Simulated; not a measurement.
**GeHO (doublet): PBE, r2SCAN, PBE0, B3LYP, wB97M-V, B2PLYP, RPA-PBE over vertical spin and charge gaps, cc-pVTZ**

How well do these functionals follow the top wave-function level for GeHO (doublet) over vertical spin and charge gaps?

Computed with an electronic-structure code, Gaussian basis. Level: cc-pVTZ, all electrons in the functionals, frozen cores in the correlation of double hybrids and RPA.

The runs, in order: PBE, r2SCAN, PBE0, B3LYP, wB97M-V, B2PLYP, RPA-PBE, at charge 0, doublet; charge 0, quartet; charge 1, singlet; charge 1, triplet.

7 further runs of the same task are left out: 2 for a known fault of the program, 5 set aside as unsound or not needed.

### Step 1. The geometry

The geometry is a PBE0/def2-TZVP stationary point (not a proven minimum). No spin-orbit coupling is included. The filled d shell of Ge may be among the frozen orbitals whatever the setting's name suggests; the logs give the count.

3 atoms, charge 0, spin multiplicity 2.

Atoms are counted from 1 here; the program's logs count them from 0.

Bond lengths: Ge1–O2 1.651 Å, Ge1–H3 1.599 Å. Angles: O2–Ge1–H3 112.9°.

No dispersion term is added; wB97M-V holds VV10 nonlocal correlation. B3LYP takes the VWN-RPA correlation.

The geometry shown and the zero of energy belong to the point charge 0, doublet. The yardstick, UCCSD(T), and other wave-function levels (R restricted, U unrestricted, valence and pair active spaces) come from earlier runs.

### Step 2. PBE, charge 0, doublet

File in.yaml:

```yaml
crystal:
  periodic: [false, false, false]
  atoms:
    - {symbol: Ge, position_ang: [0.000000, -0.040516, 0.285357]}
    - {symbol: O, position_ang: [0.000000, 0.097280, -1.360296]}
    - {symbol: H, position_ang: [0.000000, 1.375714, 1.027442]}
basis:
  gaussian: {orbitals: cc-pVTZ}
magnetization: {spin_polarized: true, initial_magnetization: 1}
hamiltonian: {xc: {name: PBE}}
output: {orbitals: {seedname: orbitals}}
```

Launch:

```sh
$ dft run in.yaml --threads 1 --pin off --events-out ev --progress --plain --max-ram 4096MiB --backend cpu
```

The program printed (excerpt; [...] marks lines left out):

```text
Functional definition: PBE
  name "PBE"
  cite "Perdew, Burke & Ernzerhof, Phys. Rev. Lett. 77, 3865 (1996) doi:10.1103/PhysRevLett.77.3865"
  parent pbe
[...]
584 factors; their error is unknown
[...]
mean field -58571.10849148 eV, -2152.4485361386 hartree, gradient 2.7e-5 eV, S^2 0.754210; 0 other end points of the search recorded, 0 dependent functions left out
reference -58571.10851974 eV, -2152.4485371770 hartree; 21, 20 occupied and 66, 67 virtual orbitals, 584 factors
Total energy: -58571.10851974 eV, -2152.4485371770 hartree
```

Run time: 1.5 s. Hardware: 1 thread of AMD EPYC 7R13, shared host.

From the report: ⟨S²⟩ of the determinant 0.754 (pure doublet: 0.75).

### Step 3. PBE, charge 0, quartet

in.yaml, as its differences from that of step 2:

```diff
@@ -8,3 +8,3 @@
   gaussian: {orbitals: cc-pVTZ}
-magnetization: {spin_polarized: true, initial_magnetization: 1}
+magnetization: {spin_polarized: true, initial_magnetization: 3}
 hamiltonian: {xc: {name: PBE}}
```

The command is unchanged.

The program printed (excerpt; [...] marks lines left out):

```text
Functional definition: PBE
  name "PBE"
  cite "Perdew, Burke & Ernzerhof, Phys. Rev. Lett. 77, 3865 (1996) doi:10.1103/PhysRevLett.77.3865"
  parent pbe
[...]
584 factors; their error is unknown
[...]
mean field -58567.26665725 eV, -2152.3073513348 hartree, gradient 2.9e-6 eV, S^2 3.753825; 5 other end points of the search recorded, 0 dependent functions left out
reference -58567.26669082 eV, -2152.3073525684 hartree; 22, 19 occupied and 65, 68 virtual orbitals, 584 factors
Total energy: -58567.26669082 eV, -2152.3073525684 hartree
```

It took 7.5 s on 1 thread of AMD EPYC 7R13, shared host.

From the report: ⟨S²⟩ of the determinant 3.754 (pure quartet: 3.75).

From charge 0, doublet: +370.7 kJ/mol.

### Step 4. PBE, charge 1, singlet

in.yaml, as its differences from that of step 3:

```diff
@@ -8,3 +8,4 @@
   gaussian: {orbitals: cc-pVTZ}
-magnetization: {spin_polarized: true, initial_magnetization: 3}
+total_charge: 1
+magnetization: {spin_polarized: true, initial_magnetization: 0}
 hamiltonian: {xc: {name: PBE}}
```

Same command.

The program printed (excerpt; [...] marks lines left out):

```text
Functional definition: PBE
  name "PBE"
  cite "Perdew, Burke & Ernzerhof, Phys. Rev. Lett. 77, 3865 (1996) doi:10.1103/PhysRevLett.77.3865"
  parent pbe
[...]
584 factors; their error is unknown
[...]
mean field -58561.46638657 eV, -2152.0941953190 hartree, gradient 9.6e-6 eV, S^2 0.000000; 6 other end points of the search recorded, 0 dependent functions left out
reference -58561.46641687 eV, -2152.0941964324 hartree; 20, 20 occupied and 67, 67 virtual orbitals, 584 factors
Total energy: -58561.46641687 eV, -2152.0941964324 hartree
```

It took 6 s on 1 thread of AMD EPYC 7R13, shared host.

From the report: ⟨S²⟩ of the determinant 0.000 (pure singlet: 0.00).

From charge 0, doublet: +930.3 kJ/mol.

### Step 5. PBE, charge 1, triplet

in.yaml, as its differences from that of step 4:

```diff
@@ -9,3 +9,3 @@
 total_charge: 1
-magnetization: {spin_polarized: true, initial_magnetization: 0}
+magnetization: {spin_polarized: true, initial_magnetization: 2}
 hamiltonian: {xc: {name: PBE}}
```

Same command.

The program printed (excerpt; [...] marks lines left out):

```text
Functional definition: PBE
  name "PBE"
  cite "Perdew, Burke & Ernzerhof, Phys. Rev. Lett. 77, 3865 (1996) doi:10.1103/PhysRevLett.77.3865"
  parent pbe
[...]
584 factors; their error is unknown
[...]
mean field -58560.09438255 eV, -2152.0437751010 hartree, gradient 1.5e-5 eV, S^2 2.005897; 7 other end points of the search recorded, 0 dependent functions left out
reference -58560.09441460 eV, -2152.0437762789 hartree; 21, 19 occupied and 66, 68 virtual orbitals, 584 factors
Total energy: -58560.09441460 eV, -2152.0437762789 hartree
```

It took 4.8 s on 1 thread of AMD EPYC 7R13, shared host.

From the report: ⟨S²⟩ of the determinant 2.006 (pure triplet: 2.00).

From charge 0, doublet: +1062.7 kJ/mol.

### Step 6. r2SCAN, charge 0, doublet

File in.yaml:

```yaml
crystal:
  periodic: [false, false, false]
  atoms:
    - {symbol: Ge, position_ang: [0.000000, -0.040516, 0.285357]}
    - {symbol: O, position_ang: [0.000000, 0.097280, -1.360296]}
    - {symbol: H, position_ang: [0.000000, 1.375714, 1.027442]}
basis:
  gaussian: {orbitals: cc-pVTZ}
magnetization: {spin_polarized: true, initial_magnetization: 1}
hamiltonian: {xc: {name: r2SCAN}}
output: {forces: true}
```

The command is unchanged.

The program printed:

```text
Functional definition: r2SCAN
  name "r2SCAN"
  cite "Furness, Kaplan, Ning, Perdew & Sun, J. Phys. Chem. Lett. 11, 8208 (2020) doi:10.1021/acs.jpclett.0c02405"
  cite "Furness, Kaplan, Ning, Perdew & Sun, J. Phys. Chem. Lett. 11, 9248 (2020) doi:10.1021/acs.jpclett.0c03077"
  parent r2scan
  parameter k0 = 0.174
  parameter k1 = 0.065
  parameter a1 = 4.9479
  exchange = r2scan_x(k0 = k0, k1 = k1, a1 = a1)
  correlation = r2scan_c
584 factors; their error is unknown
mean field evaluation 1: about -58570.1953 eV, gradient 5.1e1 eV
mean field evaluation 2: about -58411.8747 eV, gradient 1.4e2 eV
mean field evaluation 4: about -58578.3383 eV, gradient 2.0e1 eV
mean field evaluation 8: about -58580.3994 eV, gradient 1.9e-1 eV
mean field evaluation 16: about -58580.3945 eV, gradient 1.0e-3 eV
mean field -58580.39452066 eV, -2152.7897914169 hartree, gradient 4.8e-5 eV, S^2 0.761631; 0 other end points of the search recorded, 0 dependent functions left out
the calculation of the forces begins
reference -58580.39453176 eV, -2152.7897918248 hartree; 21, 20 occupied and 66, 67 virtual orbitals, 584 factors
Total energy: -58580.39453176 eV, -2152.7897918248 hartree
Atom 0 at     0.000000    -0.040516     0.285357 Å, force    -0.000000    -0.020410     0.038735 eV/Å
Atom 1 at     0.000000     0.097280    -1.360296 Å, force    -0.000000     0.005252    -0.044945 eV/Å
Atom 2 at     0.000000     1.375714     1.027442 Å, force     0.000000     0.015158     0.006211 eV/Å
Dipole moment:     0.000000     0.019871     0.620104 e Å
```

Wall time 3.9 s (1 thread of AMD EPYC 7R13, shared host).

From the report: ⟨S²⟩ of the determinant 0.762 (pure doublet: 0.75).

### Step 7. r2SCAN, charge 0, quartet

in.yaml, as its differences from that of step 6:

```diff
@@ -8,4 +8,3 @@
   gaussian: {orbitals: cc-pVTZ}
-magnetization: {spin_polarized: true, initial_magnetization: 1}
+magnetization: {spin_polarized: true, initial_magnetization: 3}
 hamiltonian: {xc: {name: r2SCAN}}
-output: {forces: true}
```

Launched as before.

The program printed (excerpt; [...] marks lines left out):

```text
Functional definition: r2SCAN
  name "r2SCAN"
  cite "Furness, Kaplan, Ning, Perdew & Sun, J. Phys. Chem. Lett. 11, 8208 (2020) doi:10.1021/acs.jpclett.0c02405"
  cite "Furness, Kaplan, Ning, Perdew & Sun, J. Phys. Chem. Lett. 11, 9248 (2020) doi:10.1021/acs.jpclett.0c03077"
  parent r2scan
[...]
584 factors; their error is unknown
[...]
mean field -58576.97083790 eV, -2152.6639733960 hartree, gradient 5.8e-6 eV, S^2 3.758336; 6 other end points of the search recorded, 0 dependent functions left out
reference -58576.97085016 eV, -2152.6639738465 hartree; 22, 19 occupied and 65, 68 virtual orbitals, 584 factors
Total energy: -58576.97085016 eV, -2152.6639738465 hartree
```

It took 27 s on 1 thread of AMD EPYC 7R13, shared host.

From the report: ⟨S²⟩ of the determinant 3.758 (pure quartet: 3.75).

From charge 0, doublet: +330.3 kJ/mol.

### Step 8. r2SCAN, charge 1, singlet

in.yaml, as its differences from that of step 7:

```diff
@@ -8,3 +8,4 @@
   gaussian: {orbitals: cc-pVTZ}
-magnetization: {spin_polarized: true, initial_magnetization: 3}
+total_charge: 1
+magnetization: {spin_polarized: true, initial_magnetization: 0}
 hamiltonian: {xc: {name: r2SCAN}}
```

Launched as before.

The program printed (excerpt; [...] marks lines left out):

```text
Functional definition: r2SCAN
  name "r2SCAN"
  cite "Furness, Kaplan, Ning, Perdew & Sun, J. Phys. Chem. Lett. 11, 8208 (2020) doi:10.1021/acs.jpclett.0c02405"
  cite "Furness, Kaplan, Ning, Perdew & Sun, J. Phys. Chem. Lett. 11, 9248 (2020) doi:10.1021/acs.jpclett.0c03077"
  parent r2scan
[...]
584 factors; their error is unknown
[...]
mean field -58570.54539371 eV, -2152.4278426772 hartree, gradient 5.3e-5 eV, S^2 0.351350; 4 other end points of the search recorded, 0 dependent functions left out
reference -58570.54540537 eV, -2152.4278431057 hartree; 20, 20 occupied and 67, 67 virtual orbitals, 584 factors
Total energy: -58570.54540537 eV, -2152.4278431057 hartree
```

Wall time 8.5 s (1 thread of AMD EPYC 7R13, shared host).

From the report: ⟨S²⟩ of the determinant 0.351 (pure singlet: 0.00).

From charge 0, doublet: +950.3 kJ/mol.

### Step 9. r2SCAN, charge 1, triplet

in.yaml, as its differences from that of step 8:

```diff
@@ -9,3 +9,4 @@
 total_charge: 1
-magnetization: {spin_polarized: true, initial_magnetization: 0}
+magnetization: {spin_polarized: true, initial_magnetization: 2}
 hamiltonian: {xc: {name: r2SCAN}}
+output: {forces: true}
```

Launched as before.

The program printed:

```text
Functional definition: r2SCAN
  name "r2SCAN"
  cite "Furness, Kaplan, Ning, Perdew & Sun, J. Phys. Chem. Lett. 11, 8208 (2020) doi:10.1021/acs.jpclett.0c02405"
  cite "Furness, Kaplan, Ning, Perdew & Sun, J. Phys. Chem. Lett. 11, 9248 (2020) doi:10.1021/acs.jpclett.0c03077"
  parent r2scan
  parameter k0 = 0.174
  parameter k1 = 0.065
  parameter a1 = 4.9479
  exchange = r2scan_x(k0 = k0, k1 = k1, a1 = a1)
  correlation = r2scan_c
584 factors; their error is unknown
mean field evaluation 1: about -58535.4099 eV, gradient 9.0e1 eV
mean field evaluation 2: about -58291.4170 eV, gradient 1.6e2 eV
mean field evaluation 4: about -58562.3220 eV, gradient 3.8e1 eV
mean field evaluation 8: about -58569.6085 eV, gradient 3.1e-1 eV
mean field evaluation 16: about -58569.6041 eV, gradient 4.9e-3 eV
mean field evaluation 32: about -58569.3056 eV, gradient 6.7e0 eV
mean field -58569.60407119 eV, -2152.3932497127 hartree, gradient 1.3e-5 eV, S^2 2.012979; 3 other end points of the search recorded, 0 dependent functions left out
the calculation of the forces begins
reference -58569.60408279 eV, -2152.3932501389 hartree; 21, 19 occupied and 66, 68 virtual orbitals, 584 factors
Total energy: -58569.60408279 eV, -2152.3932501389 hartree
Atom 0 at     0.000000    -0.040516     0.285357 Å, force    -0.000000    -0.329717     4.085116 eV/Å
Atom 1 at     0.000000     0.097280    -1.360296 Å, force    -0.000000     0.458544    -3.860394 eV/Å
Atom 2 at     0.000000     1.375714     1.027442 Å, force     0.000000    -0.128827    -0.224722 eV/Å
Dipole moment:     0.000000     0.015832     0.429886 e Å
```

It took 9.5 s on 1 thread of AMD EPYC 7R13, shared host.

From the report: ⟨S²⟩ of the determinant 2.013 (pure triplet: 2.00).

From charge 0, doublet: +1041.1 kJ/mol.

### Step 10. PBE0, charge 0, doublet

in.yaml, as its differences from that of step 9:

```diff
@@ -8,5 +8,4 @@
   gaussian: {orbitals: cc-pVTZ}
-total_charge: 1
-magnetization: {spin_polarized: true, initial_magnetization: 2}
-hamiltonian: {xc: {name: r2SCAN}}
-output: {forces: true}
+magnetization: {spin_polarized: true, initial_magnetization: 1}
+hamiltonian: {xc: {name: PBE0}}
+output: {forces: true, orbitals: {seedname: orbitals}}
```

Same command.

The program printed (excerpt; [...] marks lines left out):

```text
Functional definition: PBE0
  name "PBE0"
  cite "Adamo & Barone, J. Chem. Phys. 110, 6158 (1999) doi:10.1063/1.478522"
  cite "Perdew, Burke & Ernzerhof, Phys. Rev. Lett. 77, 3865 (1996) doi:10.1103/PhysRevLett.77.3865"
  parent pbe
[...]
641 factors; their error is unknown
[...]
mean field -58572.14793709 eV, -2152.4867350603 hartree, gradient 5.4e-5 eV, S^2 0.761540; 0 other end points of the search recorded, 0 dependent functions left out
[...]
reference -58572.14795840 eV, -2152.4867358435 hartree; 21, 20 occupied and 66, 67 virtual orbitals, 641 factors
Total energy: -58572.14795840 eV, -2152.4867358435 hartree
Atom 0 at     0.000000    -0.040516     0.285357 Å, force     0.000000     0.022764    -0.119583 eV/Å
Atom 1 at     0.000000     0.097280    -1.360296 Å, force    -0.000000    -0.012409     0.122498 eV/Å
Atom 2 at     0.000000     1.375714     1.027442 Å, force    -0.000000    -0.010354    -0.002915 eV/Å
Dipole moment:     0.000000     0.015781     0.651757 e Å
```

Wall time 2.6 s (1 thread of AMD EPYC 7R13, shared host).

From the report: ⟨S²⟩ of the determinant 0.762 (pure doublet: 0.75).

### Step 11. PBE0, charge 0, quartet

in.yaml, as its differences from that of step 10:

```diff
@@ -8,4 +8,4 @@
   gaussian: {orbitals: cc-pVTZ}
-magnetization: {spin_polarized: true, initial_magnetization: 1}
+magnetization: {spin_polarized: true, initial_magnetization: 3}
 hamiltonian: {xc: {name: PBE0}}
-output: {forces: true, orbitals: {seedname: orbitals}}
+output: {orbitals: {seedname: orbitals}}
```

The command is unchanged.

The program printed (excerpt; [...] marks lines left out):

```text
Functional definition: PBE0
  name "PBE0"
  cite "Adamo & Barone, J. Chem. Phys. 110, 6158 (1999) doi:10.1063/1.478522"
  cite "Perdew, Burke & Ernzerhof, Phys. Rev. Lett. 77, 3865 (1996) doi:10.1103/PhysRevLett.77.3865"
  parent pbe
[...]
641 factors; their error is unknown
[...]
mean field -58568.79545698 eV, -2152.3635336886 hartree, gradient 3.1e-6 eV, S^2 3.756528; 6 other end points of the search recorded, 0 dependent functions left out
reference -58568.79548198 eV, -2152.3635346075 hartree; 22, 19 occupied and 65, 68 virtual orbitals, 641 factors
Total energy: -58568.79548198 eV, -2152.3635346075 hartree
```

It took 31 s on 1 thread of AMD EPYC 7R13, shared host.

From the report: ⟨S²⟩ of the determinant 3.757 (pure quartet: 3.75).

From charge 0, doublet: +323.5 kJ/mol.

### Step 12. PBE0, charge 1, singlet

in.yaml, as its differences from that of step 11:

```diff
@@ -8,3 +8,4 @@
   gaussian: {orbitals: cc-pVTZ}
-magnetization: {spin_polarized: true, initial_magnetization: 3}
+total_charge: 1
+magnetization: {spin_polarized: true, initial_magnetization: 0}
 hamiltonian: {xc: {name: PBE0}}
```

Launched as before.

The program printed (excerpt; [...] marks lines left out):

```text
Functional definition: PBE0
  name "PBE0"
  cite "Adamo & Barone, J. Chem. Phys. 110, 6158 (1999) doi:10.1063/1.478522"
  cite "Perdew, Burke & Ernzerhof, Phys. Rev. Lett. 77, 3865 (1996) doi:10.1103/PhysRevLett.77.3865"
  parent pbe
[...]
641 factors; their error is unknown
[...]
mean field -58562.34412644 eV, -2152.1264516640 hartree, gradient 1.4e-5 eV, S^2 0.419719; 5 other end points of the search recorded, 0 dependent functions left out
reference -58562.34415001 eV, -2152.1264525303 hartree; 20, 20 occupied and 67, 67 virtual orbitals, 641 factors
Total energy: -58562.34415001 eV, -2152.1264525303 hartree
```

Run time: 9.5 s. Hardware: 1 thread of AMD EPYC 7R13, shared host.

From the report: ⟨S²⟩ of the determinant 0.420 (pure singlet: 0.00).

From charge 0, doublet: +945.9 kJ/mol.

(Continued in part 2 of 3.)
